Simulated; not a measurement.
# Si (silicon supercell): relaxing the atoms and single point

The task, for Si (silicon supercell): 3 runs in a chain (relaxing the atoms and single point).

Method: DFT PBE, scalar-relativistic, plane waves, PAW, and further levels as typed in the inputs.

**What was measured.**

Silicon, diamond-cubic phase (Si-I, Fd-3m): measured properties

Q: What are the lattice dimensions?
A: X-ray diffraction at room temperature on 99.999% pure silicon compressed in helium gives a zero-pressure volume of 20.021 ± 0.001 Å³ per atom from a Vinet fit [2]. A Birch–Murnaghan fit to the same data gives about 0.01 Å³ less [2], so the choice of equation outweighs the quoted error. EXAFS on a reference crystal gives a Si–Si distance of 2.355 ± 0.003 Å [8]. A static calculation omits zero-point expansion, which enlarges the volume by roughly 0.5%; thermal expansion up to room temperature adds much less.

Q: How stiff is the crystal?
A: Phonon imaging of an undoped [100] platelet at ambient conditions gives C₁₁ = 165.7, C₁₂ = 63.9 and C₄₄ = 79.5 GPa, from a fit that leaves out the undetected fast transverse mode [6]. At 7.75 GPa the constants are 196.9, 104 and 80 GPa [6]. The ambient set implies a bulk modulus near 98 GPa, the usual value. The Vinet fit gives 101.5 ± 0.3 GPa with a pressure derivative of 3.43 ± 0.05 [2]; this derivative is unusually low (about 4.2 is usual), and since the two parameters are correlated, they are best used together. For the third-order combination C₁₁₁ + 2C₁₁₂, phonon imaging gives −1860 GPa, beside −1854 and −1729 GPa quoted from earlier experiments [6].

Q: What is the band gap?
A: The indirect optical gap is 1.1230 ± 0.0023 eV at 293 K, measured by transmittance on a non-irradiated, high-resistivity phosphorus-doped crystal [1]. It is the intercept of a straight line fitted to the square root of the absorption coefficient between 1.2 and 1.3 eV [1], so it still contains phonon and exciton energies. Electron–phonon coupling places the gap below that of a static lattice: zero-point motion lowers it by roughly 0.06 eV, and warming to room temperature by roughly another 0.05 eV.

Q: What other spectroscopic values are there?
A: Second-derivative ellipsometry at room temperature places the E₁ and E₂ critical points at 3.4 and 4.3 eV; the silicon wafer lay under a suboxide layer, and the source assigns both features to the wafer [4]. The refractive index, derived from reflectance, is 3.476 ± 0.014 at 1543 nm and 3.441 ± 0.025 at 2140 nm [3]. At 2504 and 3011 nm it is 3.31 and 3.30, each ± 0.16 [3]; this apparent drop lies within the error and should not be read as dispersion. The Raman line of a silicon substrate beneath ReS₂ lies at 520.7 cm⁻¹ at room temperature [5]. In photoemission from clean p-type Si(100), the Si 2p level lies 98.90 ± 0.05 eV below the valence-band edge, which was found by linear extrapolation [7].

Q: Up to what pressure does this phase persist?
A: On compression in helium at room temperature, diffraction peaks of the β-tin and Imma phases appear at 13.1 GPa, alongside those of the diamond phase [2]. This is an onset on loading, and the equilibrium transition pressure may be lower.

Sources

[1] "Influence of radiation damage on the absorption of near-infrared light in silicon" (2019, arXiv:1905.03874)
[2] "Quasi-hydrostatic equation of state of silicon up to 1 megabar at ambient temperature" (2019, doi:10.1038/s41598-019-51931-1)
[3] "Tunable Optical Coherence Tomography in the Infrared Range Using Visible Photons" (2017, arXiv:1710.02343)
[4] "Investigation of physical and electrical properties of a suboxide layer at Si/Si-hexafluoride interface" (2024, doi:10.1038/s41598-024-63377-1)
[5] "Raman vibrational spectra of bulk to monolayer ReS2 with lower symmetry" (2015, arXiv:1502.02835)
[6] "Equation of State, Stability, Anisotropy and Nonlinear Elasticity of Diamond-Cubic (ZB) Silicon by Phonon Imaging at High Pressure" (2010, arXiv:1007.2730)
[7] "Effects of Annealing Ambient on the Characteristics of LaAlO3 Films Grown by Atomic Layer Deposition" (2017, doi:10.1186/s11671-017-1889-z)
[8] "High resolution scanning tunnelling microscopy and extended x-ray-absorption fine structure study of the (533) silicide structure on Cu(001)" (2013, arXiv:1308.2076)

Compared below:

From “Enhanced near-infrared absorber: two-step fabricated structured black silicon and its device application”, 2018, pmc:6179974, for a bulk crystal of Si at 300 K: band gap 1.12 eV (indirect).

How close the calculation comes is told below.

### Step 1. The starting structure

It takes space group Fd-3m (No. 227, cubic). The conventional cell has a = 5.431 Å, b = 5.431 Å, c = 5.431 Å, α = 90.00°, β = 90.00°, γ = 90.00°. Si (site symmetry -43m) has 4 Si at 2.35 Å as nearest neighbours.

Coordinates:

```xyz
216
Lattice="16.2930 0.0000 0.0000 0.0000 16.2930 0.0000 0.0000 0.0000 16.2930" Properties=species:S:1:pos:R:3 pbc="T T T"
Si    0.0000    0.0000    0.0000
Si    1.3577    1.3577    1.3577
Si    1.3577   14.9353   14.9353
Si   14.9353    1.3577   14.9353
Si   14.9353   14.9353    1.3577
Si    0.0000    2.7155    2.7155
Si    0.0000    2.7155   13.5775
Si    0.0000   13.5775    2.7155
Si    0.0000   13.5775   13.5775
Si    2.7155    0.0000    2.7155
Si    2.7155    0.0000   13.5775
Si   13.5775    0.0000    2.7155
Si   13.5775    0.0000   13.5775
Si    2.7155    2.7155    0.0000
Si    2.7155   13.5775    0.0000
Si   13.5775    2.7155    0.0000
Si   13.5775   13.5775    0.0000
Si    1.3577    1.3577   12.2197
Si    1.3577   12.2197    1.3577
Si   12.2197    1.3577    1.3577
Si    1.3577    4.0732   14.9353
Si    1.3577   14.9353    4.0732
Si   12.2197   14.9353   14.9353
Si    4.0732    1.3577   14.9353
Si   14.9353    1.3577    4.0732
Si   14.9353   12.2197   14.9353
Si    4.0732   14.9353    1.3577
Si   14.9353    4.0732    1.3577
Si   14.9353   14.9353   12.2197
Si    0.0000    0.0000    5.4310
Si    0.0000    0.0000   10.8620
Si    0.0000    5.4310    0.0000
Si    0.0000   10.8620    0.0000
Si    5.4310    0.0000    0.0000
Si   10.8620    0.0000    0.0000
Si    1.3577   12.2197   12.2197
Si   12.2197    1.3577   12.2197
Si   12.2197   12.2197    1.3577
Si    1.3577    4.0732    4.0732
Si   12.2197    4.0732   14.9353
Si   12.2197   14.9353    4.0732
Si    4.0732    1.3577    4.0732
Si    4.0732   12.2197   14.9353
Si   14.9353   12.2197    4.0732
Si    4.0732    4.0732    1.3577
Si    4.0732   14.9353   12.2197
Si   14.9353    4.0732   12.2197
Si    5.4310    2.7155    2.7155
Si    5.4310    2.7155   13.5775
Si    5.4310   13.5775    2.7155
Si    5.4310   13.5775   13.5775
Si   10.8620    2.7155    2.7155
Si   10.8620    2.7155   13.5775
Si   10.8620   13.5775    2.7155
Si   10.8620   13.5775   13.5775
Si    2.7155    5.4310    2.7155
Si    2.7155    5.4310   13.5775
Si    2.7155   10.8620    2.7155
Si    2.7155   10.8620   13.5775
Si   13.5775    5.4310    2.7155
Si   13.5775    5.4310   13.5775
Si   13.5775   10.8620    2.7155
Si   13.5775   10.8620   13.5775
Si    2.7155    2.7155    5.4310
Si    2.7155    2.7155   10.8620
Si    2.7155   13.5775    5.4310
Si    2.7155   13.5775   10.8620
Si   13.5775    2.7155    5.4310
Si   13.5775    2.7155   10.8620
Si   13.5775   13.5775    5.4310
Si   13.5775   13.5775   10.8620
Si    1.3577    1.3577    6.7888
Si    1.3577    6.7888    1.3577
Si    6.7888    1.3577    1.3577
Si   12.2197   12.2197   12.2197
Si    1.3577    9.5042   14.9353
Si    1.3577   14.9353    9.5042
Si    6.7888   14.9353   14.9353
Si   12.2197    4.0732    4.0732
Si    4.0732   12.2197    4.0732
Si    9.5042    1.3577   14.9353
Si   14.9353    1.3577    9.5042
Si   14.9353    6.7888   14.9353
Si    4.0732    4.0732   12.2197
Si    9.5042   14.9353    1.3577
Si   14.9353    9.5042    1.3577
Si   14.9353   14.9353    6.7888
Si    0.0000    5.4310    5.4310
Si    0.0000    5.4310   10.8620
Si    0.0000   10.8620    5.4310
Si    0.0000   10.8620   10.8620
Si    5.4310    0.0000    5.4310
Si    5.4310    0.0000   10.8620
Si    5.4310    5.4310    0.0000
Si    5.4310   10.8620    0.0000
Si   10.8620    0.0000    5.4310
Si   10.8620    0.0000   10.8620
Si   10.8620    5.4310    0.0000
Si   10.8620   10.8620    0.0000
Si    1.3577    6.7888   12.2197
Si    1.3577   12.2197    6.7888
Si    6.7888    1.3577   12.2197
Si    6.7888   12.2197    1.3577
Si   12.2197    1.3577    6.7888
Si   12.2197    6.7888    1.3577
Si    1.3577    4.0732    9.5042
Si    1.3577    9.5042    4.0732
Si    6.7888    4.0732   14.9353
Si    6.7888   14.9353    4.0732
Si   12.2197    9.5042   14.9353
Si   12.2197   14.9353    9.5042
Si    4.0732    1.3577    9.5042
Si    4.0732    6.7888   14.9353
Si    9.5042    1.3577    4.0732
Si    9.5042   12.2197   14.9353
Si   14.9353    6.7888    4.0732
Si   14.9353   12.2197    9.5042
Si    4.0732    9.5042    1.3577
Si    4.0732   14.9353    6.7888
Si    9.5042    4.0732    1.3577
Si    9.5042   14.9353   12.2197
Si   14.9353    4.0732    6.7888
Si   14.9353    9.5042   12.2197
Si    0.0000    2.7155    8.1465
Si    0.0000    8.1465    2.7155
Si    0.0000    8.1465   13.5775
Si    0.0000   13.5775    8.1465
Si    2.7155    0.0000    8.1465
Si    8.1465    0.0000    2.7155
Si    8.1465    0.0000   13.5775
Si   13.5775    0.0000    8.1465
Si    2.7155    8.1465    0.0000
Si    8.1465    2.7155    0.0000
Si    8.1465   13.5775    0.0000
Si   13.5775    8.1465    0.0000
Si    6.7888   12.2197   12.2197
Si   12.2197    6.7888   12.2197
Si   12.2197   12.2197    6.7888
Si    6.7888    4.0732    4.0732
Si   12.2197    4.0732    9.5042
Si   12.2197    9.5042    4.0732
Si    4.0732    6.7888    4.0732
Si    4.0732   12.2197    9.5042
Si    9.5042   12.2197    4.0732
Si    4.0732    4.0732    6.7888
Si    4.0732    9.5042   12.2197
Si    9.5042    4.0732   12.2197
Si    5.4310    5.4310    5.4310
Si    5.4310    5.4310   10.8620
Si    5.4310   10.8620    5.4310
Si    5.4310   10.8620   10.8620
Si   10.8620    5.4310    5.4310
Si   10.8620    5.4310   10.8620
Si   10.8620   10.8620    5.4310
Si   10.8620   10.8620   10.8620
Si    1.3577    6.7888    6.7888
Si    6.7888    1.3577    6.7888
Si    6.7888    6.7888    1.3577
Si    1.3577    9.5042    9.5042
Si    6.7888    9.5042   14.9353
Si    6.7888   14.9353    9.5042
Si    9.5042    1.3577    9.5042
Si    9.5042    6.7888   14.9353
Si   14.9353    6.7888    9.5042
Si    9.5042    9.5042    1.3577
Si    9.5042   14.9353    6.7888
Si   14.9353    9.5042    6.7888
Si    5.4310    2.7155    8.1465
Si    5.4310    8.1465    2.7155
Si    5.4310    8.1465   13.5775
Si    5.4310   13.5775    8.1465
Si   10.8620    2.7155    8.1465
Si   10.8620    8.1465    2.7155
Si   10.8620    8.1465   13.5775
Si   10.8620   13.5775    8.1465
Si    2.7155    5.4310    8.1465
Si    2.7155   10.8620    8.1465
Si    8.1465    5.4310    2.7155
Si    8.1465    5.4310   13.5775
Si    8.1465   10.8620    2.7155
Si    8.1465   10.8620   13.5775
Si   13.5775    5.4310    8.1465
Si   13.5775   10.8620    8.1465
Si    2.7155    8.1465    5.4310
Si    2.7155    8.1465   10.8620
Si    8.1465    2.7155    5.4310
Si    8.1465    2.7155   10.8620
Si    8.1465   13.5775    5.4310
Si    8.1465   13.5775   10.8620
Si   13.5775    8.1465    5.4310
Si   13.5775    8.1465   10.8620
Si    6.7888    6.7888   12.2197
Si    6.7888   12.2197    6.7888
Si   12.2197    6.7888    6.7888
Si    6.7888    4.0732    9.5042
Si    6.7888    9.5042    4.0732
Si   12.2197    9.5042    9.5042
Si    4.0732    6.7888    9.5042
Si    9.5042    6.7888    4.0732
Si    9.5042   12.2197    9.5042
Si    4.0732    9.5042    6.7888
Si    9.5042    4.0732    6.7888
Si    9.5042    9.5042   12.2197
Si    0.0000    8.1465    8.1465
Si    8.1465    0.0000    8.1465
Si    8.1465    8.1465    0.0000
Si    6.7888    6.7888    6.7888
Si    6.7888    9.5042    9.5042
Si    9.5042    6.7888    9.5042
Si    9.5042    9.5042    6.7888
Si    5.4310    8.1465    8.1465
Si   10.8620    8.1465    8.1465
Si    8.1465    5.4310    8.1465
Si    8.1465   10.8620    8.1465
Si    8.1465    8.1465    5.4310
Si    8.1465    8.1465   10.8620
```

[end of part 1 of 3]

Time and hardware: 3 timed runs behind this (inputs of 216 atoms) took 17 s to 11 min of wall time each, on 16 threads of Arm Neoverse V2. Among them: PBE relaxation, 17 s; PBE single point, 22 s. Launch command: `dft run input.yaml --threads 16 --pin off --max-ram 57344MiB --backend cpu --events-out ev --progress --plain --runs-dir out`. The times give a sense of scale, and aren't a controlled comparison. The hosts were shared with other jobs. The program was a development build.
